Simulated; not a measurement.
# Zn2SbO3: a trial structure relaxed, part 3 of 3

Where does this trial cell of Zn2SbO3 go when cell and atoms are let free?

DFT PBE, scalar-relativistic, plane waves, PAW. The steps go on from the part before.

## (4) Another rough relaxation

The end of the coarse run is made exact in the group found at a tolerance of 0.06 Å and reduced to its primitive cell.

Input file input.yaml:

```yaml
crystal:
  lattice:
    - [5.5414169918, 0.0, 0.0]
    - [-2.7707084959, 4.7990078879, 0.0]
    - [0.0, 0.0, 2.7994556694]
  atoms:
    - { symbol: Zn, position: [0.6666666667, 0.3333333333, 0.5] }
    - { symbol: Zn, position: [0.3333333333, 0.6666666667, 0.5] }
    - { symbol: Sb, position: [0.0, 0.0, 0.5] }
    - { symbol: O, position: [0.5, 0.0, 0.0] }
    - { symbol: O, position: [0.5, 0.5, 0.0] }
    - { symbol: O, position: [0.0, 0.5, 0.0] }
basis:
  ecutwfc: 420
kpoints:
  mp_grid: { grid: [6, 6, 6] }
hamiltonian:
  xc: pbe
scf:
  occupations: { method: gaussian, width: 0.1 }
  lower_state_search: "off"
output:
  forces: true
  stress: true
  eigenvalues: true
relax:
  adjacent_minimum: "off"
  f_tol: 0.04
  max_steps: 70
  cell: { stress_tol: 0.4 }
```

Started as:

```
$ dft run input.yaml --threads 1 --pin off --max-ram 2560MiB --backend cpu --events-out ev --progress --plain --runs-dir out
```

Output, cut to the lines that bear on the results:

```text
[...]
relax step   4: F+E_penalty+E_count = -14820.72589000 eV  Δ(F+E_penalty+E_count) = -2.421e-3 eV  max|allowed force component| = 1.295e-16 eV/Å  Δτ_max = 0.0000 Å  P = +0.216 GPa  Ω = 74.978 Å³  stress off target by 2.24e-1 GPa  SCF on the basis re-selected at this cell (its energy is not [...]
SCF converged after 6 iterations
Free energy (F): -14820.725890 eV
[...]
E sigma→0 (E₀):  -14820.719530 eV
[...]
  atoms:
    - { symbol: Zn, position: [0.6666666666666667, 0.3333333333333333, 0.5] }
    - { symbol: Zn, position: [0.3333333333333333, 0.6666666666666667, 0.5] }
    - { symbol: Sb, position: [-1.0924951821072078e-34, 9.043597620630645e-35, 0.5] }
    - { symbol: O, position: [0.5, 8.959989630301249e-35, 0.0] }
    - { symbol: O, position: [0.5, 0.49999999999999994, 2.6727647100921956e-51] }
    - { symbol: O, position: [-2.7755575615628914e-17, 0.49999999999999994, 6.681911775230489e-52] }
```

It took 48 s on 1 thread of Intel Xeon at 2.50GHz (Skylake/Cascade Lake), shared host; peak memory 0.43 GiB.

## (5) Full relaxation

The end of the coarse run is made exact in the group found at a tolerance of 0.06 Å and reduced to its primitive cell.

Input file input.yaml:

```yaml
crystal:
  lattice:
    - [5.5313802228, 0.0, 0.0]
    - [-2.7656901114, 4.7903157909, 0.0]
    - [0.0, 0.0, 2.8296824238]
  atoms:
    - { symbol: Zn, position: [0.6666666667, 0.3333333333, 0.5] }
    - { symbol: Zn, position: [0.3333333333, 0.6666666667, 0.5] }
    - { symbol: Sb, position: [0.0, 0.0, 0.5] }
    - { symbol: O, position: [0.5, 0.0, 0.0] }
    - { symbol: O, position: [0.5, 0.5, 0.0] }
    - { symbol: O, position: [0.0, 0.5, 0.0] }
basis:
  ecutwfc: 420
kpoints:
  mp_grid: { grid: [12, 12, 14] }
hamiltonian:
  xc: pbe
scf:
  occupations: { method: gaussian, width: 0.1 }
output:
  forces: true
  stress: true
  eigenvalues: true
  write_density: true
  write_potential: true
  elf: true
  volumetric_format: npy
relax:
  adjacent_minimum: "off"
  f_tol: 0.01
  max_steps: 80
  cell: { stress_tol: 0.05 }
```

Started as:

```
$ dft run input.yaml --threads 1 --pin off --max-ram 2560MiB --backend cpu --events-out ev --progress --plain --runs-dir out
```

Output, cut to the lines that bear on the results:

```text
Warning: RAYON_NUM_THREADS=1 ignored (pool sized by the plan → 1); use --threads N
[...]
[... 5 set-up lines as earlier in the session ...]
[...]
Crystal: 6 atoms, lattice volume = 74.978 Å³
[...]
  cell:  # Å, volume = 74.7992 Å³
    - [5.541427650270692, 0.0, 0.0]
    - [-2.770713825135346, 4.799017118367929, 0.0]
    - [0.0, 0.0, 2.8126967801696545]
  atoms:
    - { symbol: Zn, position: [0.6666666666666667, 0.3333333333333333, 0.5] }
    - { symbol: Zn, position: [0.3333333333333333, 0.6666666666666667, 0.5] }
    - { symbol: Sb, position: [1.5733620793253605e-35, 8.375969823146006e-36, 0.5] }
    - { symbol: O, position: [0.5, -1.088876077008981e-35, 0.0] }
    - { symbol: O, position: [0.5, 0.5, 0.0] }
    - { symbol: O, position: [0.0, 0.5, 0.0] }
```

Wall time 4.1 min (1 thread of Intel Xeon at 2.50GHz (Skylake/Cascade Lake), shared host); peak memory 0.62 GiB.

Step by step:

```
step  energy from step 1 (eV/cell)  largest force component (eV/Å)  pressure (GPa)  volume (Å³)
   1                        0.0000                          0.0000           -0.52        74.98
   2                       -0.0008                          0.0000           -0.33        75.09
   3                       -0.0038                          0.0000            0.00        74.80
   4                       -0.0032                          0.0000           -0.01        74.80
```

Step 1 is the start. Step 4 repeats the geometry before it on a plane-wave basis chosen anew for that cell, so its energy need not be comparable with the rows above.

|  | before | after | change |
| --- | --- | --- | --- |
| a (Å) | 5.531 | 5.541 | +0.2 % |
| b (Å) | 5.531 | 5.541 | +0.2 % |
| c (Å) | 2.830 | 2.813 | -0.6 % |
| volume (Å³/atom) | 12.50 | 12.47 | -0.2 % |
| shortest distance (Å) | 2.133 | 2.130 | -0.2 % |
| space group (0.01 Å) | P6/mmm | P6/mmm | same |

Forces and stress were held to the start's 24 operations: a distortion of lower symmetry was not tested.

Density in a lattice plane of the grid's cell (edges 5.54 and 5.54 Å, at 0.500 of the third edge), which holds Zn and Sb.

Ten even steps from '0' (0.09 e/Å³) to '9' (33.06 e/Å³):
```
420000000000000000000024
100000000000000000000011
000000000000000000000000
000000000000000000000000
000000001210000000000000
000000037620000000000000
000000279510000000000000
000000243100000000000000
000000000000000000000000
000000000000000000000000
000000000000000000000000
000000000000000134200000
000000000000001597200000
000000000000002673000000
000000000000001210000000
000000000000000000000000
000000000000000000000000
111000000000000000000000
442000000000000000000002
642000000000000000000024
```
Columns run along the first of these edges and rows up along the second, over one cell in 24 and 20 even steps from the bottom left corner. Atoms in the plane (fractional): Zn at (0.67, 0.33), Zn at (0.33, 0.67), Sb at (0.00, 0.00).

ELF in the same plane.

Values, 12 rows by 12 columns:
```
0.06 0.31 0.34 0.13 0.09 0.09 0.09 0.09 0.13 0.35 0.33 0.06
0.35 0.34 0.17 0.11 0.14 0.13 0.14 0.11 0.16 0.35 0.36 0.33
0.28 0.13 0.11 0.17 0.02 0.02 0.17 0.11 0.13 0.28 0.35 0.35
0.09 0.09 0.14 0.02 0.00 0.03 0.14 0.09 0.09 0.13 0.16 0.13
0.08 0.09 0.13 0.02 0.03 0.12 0.09 0.08 0.09 0.11 0.11 0.09
0.08 0.09 0.14 0.17 0.14 0.09 0.08 0.09 0.14 0.17 0.14 0.09
0.08 0.09 0.11 0.11 0.09 0.08 0.09 0.12 0.03 0.02 0.13 0.09
0.09 0.13 0.16 0.13 0.09 0.09 0.14 0.03 0.00 0.02 0.14 0.09
0.28 0.35 0.35 0.28 0.13 0.11 0.17 0.02 0.02 0.17 0.11 0.13
0.35 0.33 0.36 0.35 0.16 0.11 0.14 0.13 0.14 0.11 0.17 0.34
0.06 0.06 0.33 0.35 0.13 0.09 0.09 0.09 0.09 0.13 0.34 0.31
0.00 0.06 0.35 0.28 0.09 0.08 0.08 0.08 0.09 0.28 0.35 0.06
```
Columns run along the first of these edges and rows up along the second, over one cell in 12 and 12 even steps from the bottom left corner. Atoms in the plane (fractional): Zn at (0.67, 0.33), Zn at (0.33, 0.67), Sb at (0.00, 0.00).

Both are smooth fields of the valence electrons: close to the nuclei they are not physical.

Outside the cores ELF peaks at 0.83 in the shell around O, 0.6 Å from O; 0.61 on the Sb–Sb line, 1.4 Å from Sb.

## (6) What came out

The summary covers parts 1 to 3. Changes of volume or cell count from the first structure of part 1.

| quantity | value |
| --- | --- |
| symmetry at the end (tolerance 0.05 Å) | space group P6/mmm (No. 191) |
| conventional cell | a = 5.541 Å, b = 5.541 Å, c = 2.813 Å, α = 90.00°, β = 90.00°, γ = 120.00° |
| volume | 12.47 Å³/atom |
| energy over the elements (uncorrected; H, N, O, F and Cl as molecules) | -0.55 eV/atom |
| gap on the mesh | none (metal) |

What this shows: The symmetry goes from space group P-3m1 (No. 164) to space group P6/mmm (No. 191), and the volume per atom shrinks by 26.8 % from the first guess. It lies below the elements, which doesn't yet make it stable: competing phases were not computed in this session. No finished test with a distortion of lower symmetry is shown, so the end may be a saddle point. The runs treat Sb without spin-orbit coupling. Spin polarisation is off in the runs that give these values; a magnetic solution could lie lower.
